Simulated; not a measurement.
**Sr2ZnMoO6 (Fm-3m): projected density of states in Python**

Wanted for Sr2ZnMoO6 (Fm-3m): a projected density of states.

The COD entry's cell or inner coordinates are ideal or old and differ from later refinements, so a difference from it is no clean test against experiment.

All numbers are computed with an electronic-structure code, driven from Python. Level of theory: DFT PBE, plane waves, PAW.

## 1. Starting point

Symmetry: Fm-3m, No. 225, cubic system. Conventional cell: a = 7.954 Å, b = 7.954 Å, c = 7.954 Å, α = 90.00°, β = 90.00°, γ = 90.00°. Sr (site symmetry -43m) is surrounded by 12 O at 2.81 Å. Zn (site symmetry m-3m) has 6 O at 1.99 Å as nearest neighbours. Mo (site symmetry m-3m) is surrounded by 6 O at 1.99 Å. Around O (site symmetry 4mm) lie 1 Zn at 1.99 Å and 1 Mo at 1.99 Å and 4 Sr at 2.81 Å.

No structure file is read: the coordinates are typed or built in the script.

## 2. The code

File pdos.py:

```python
"""Which atoms and shells make the states of Sr2ZnMoO6."""

import dft as az
import matplotlib.pyplot as plt
import numpy as np


def main() -> None:
    lattice = az.Lattice.of(
        [0.0, 3.977, 3.977],
        [3.977, 0.0, 3.977],
        [3.977, 3.977, 0.0],
    )
    sites = [
        ("Sr", [0.25, 0.25, 0.25]),
        ("Sr", [0.75, 0.75, 0.75]),
        ("Zn", [0.5, 0.5, 0.5]),
        ("Mo", [0.0, 0.0, 0.0]),
        ("O", [0.75, 0.25, 0.25]),
        ("O", [0.25, 0.75, 0.25]),
        ("O", [0.25, 0.75, 0.75]),
        ("O", [0.75, 0.25, 0.75]),
        ("O", [0.25, 0.25, 0.75]),
        ("O", [0.75, 0.75, 0.25]),
    ]
    cell = az.Crystal(lattice=lattice)
    for symbol, position in sites:
        cell = cell.atom(symbol, position)

    calc = (
        cell.calculation()
        .functional("pbe")
        .basis(19 * az.Ha)
        .occupations("Fixed")
        .kpoints(4)
        .scf(tolerance=1e-07)
        .scf(extra_bands=26)
        .density_of_states(projected=True, energy_step=0.1)
    )
    session = calc.session()
    planned = session.plan(threads=1)
    res = planned.execute()
    report = res.report

    dos = res.density_of_states()
    energy = np.asarray(dos.energies_ev) - dos.fermi_ev
    curves = {}
    for site in res.projected_density_of_states().sites:
        for shell in site.shells:
            weight = sum(np.sum(curve.g_bin_mean_per_ev, axis=0) for curve in shell.curves)
            name = f"{site.species} {shell.label}"
            curves[name] = curves.get(name, 0) + weight

    window = (energy > -6) & (energy < 6)
    fig, ax = plt.subplots(figsize=(5.5, 3.5))
    for name, g in curves.items():
        if g[window].max() > 0.05:
            ax.plot(energy[window], g[window], label=name, lw=1)
            print(f"{name:8s} peak {g[window].max():7.3f} states/eV at {energy[window][g[window].argmax()]:6.2f} eV")
    ax.set(xlabel="E - E_F (eV)", ylabel="states/eV")
    ax.legend(fontsize=7)
    fig.tight_layout()
    fig.savefig("pdos.png", dpi=100)


if __name__ == "__main__":
    main()
```

## 3. The calls as engine input

The package turns the script's settings into the engine's input:

```yaml
crystal:
  lattice:
    - [0.0, 3.977, 3.977]
    - [3.977, 0.0, 3.977]
    - [3.977, 3.977, 0.0]
  atoms:
    - { symbol: Sr, position: [0.25, 0.25, 0.25] }
    - { symbol: Sr, position: [0.75, 0.75, 0.75] }
    - { symbol: Zn, position: [0.5, 0.5, 0.5] }
    - { symbol: Mo, position: [0.0, 0.0, 0.0] }
    - { symbol: O, position: [0.75, 0.25, 0.25] }
    - { symbol: O, position: [0.25, 0.75, 0.25] }
    - { symbol: O, position: [0.25, 0.75, 0.75] }
    - { symbol: O, position: [0.75, 0.25, 0.75] }
    - { symbol: O, position: [0.25, 0.25, 0.75] }
    - { symbol: O, position: [0.75, 0.75, 0.25] }
basis:
  ecutwfc: 517.016338673772
kpoints:
  mp_grid:
    grid: [4, 4, 4]
hamiltonian:
  xc: pbe
scf:
  n_extra_bands: 26
  convergence:
    dr2_threshold: 1.0e-07
  occupations:
    method: fixed
output:
  dos:
    de: 0.1
    projected: true
```

## 4. Running it

Command:

```bash
> python pdos.py
```

Output:

```text
Sr 5S    peak   0.821 states/eV at  -2.44 eV
Sr 4P    peak   0.164 states/eV at  -2.04 eV
Zn 4S    peak   0.275 states/eV at  -5.94 eV
Zn 3D    peak   6.655 states/eV at  -4.64 eV
Mo 5S    peak   0.093 states/eV at  -5.34 eV
Mo 4D    peak   6.332 states/eV at   1.86 eV
O 2S     peak   0.557 states/eV at  -2.04 eV
O 2P     peak  20.478 states/eV at  -2.04 eV
```

Wall time 7.7 s (1 thread of Arm Neoverse V1, shared host); peak memory 0.54 GiB.

## 5. The run's own record

The report of the run holds:

| item | value |
| --- | --- |
| SCF cycles in all | 8 |
| k-points solved | 8 |
| plane waves | 3383 |
| bands | 67 |
| valence electrons | 82 |
| free energy (eV) | -18775.93737 |
| Fermi level (eV) | 9.815 |
| lowest empty less highest filled level on the mesh, by band count (eV) | 1.386 |

## 6. Density of states

From dos.tsv among the run's results, states per cell in windows of 2 eV from the Fermi level (on a coarse mesh the curve is spiky, and it ends where the bands solved end):

| from | to | states |
| --- | --- | --- |
| -10 | -8 | 0.00 |
| -8 | -6 | 1.35 |
| -6 | -4 | 16.70 |
| -4 | -2 | 11.63 |
| -2 | 0 | 16.32 |
| 0 | 2 | 4.93 |
| 2 | 4 | 1.07 |
| 4 | 6 | 3.85 |
| 6 | 8 | 14.18 |

## 7. Outcome

| quantity | value |
| --- | --- |
| free energy | -18775.9374 eV (-1877.5937 eV/atom) |
| gap on the mesh | 1.39 eV |

**Reading.** On the mesh the gap is 1.39 eV; the true edges may lie between its points. Spin is left out of this run. The empty d shell of the heavier alkali and alkaline-earth atoms, which makes much of a conduction band, may have no channel. Of the deposited cell: the entry's cell lengths or inner coordinates differ somewhat from later room-temperature determinations. The crystal has a gap of about 1.39 eV on the mesh; bins of finite width blur the band edges. Curves are summed over the cell's atoms. Only shells that the potentials hold have channels, so projections don't add up to the total, least of all where a shell is missing (p of most metals); heights and places of peaks move with the mesh. The density of states is complete only as far up as bands were computed.
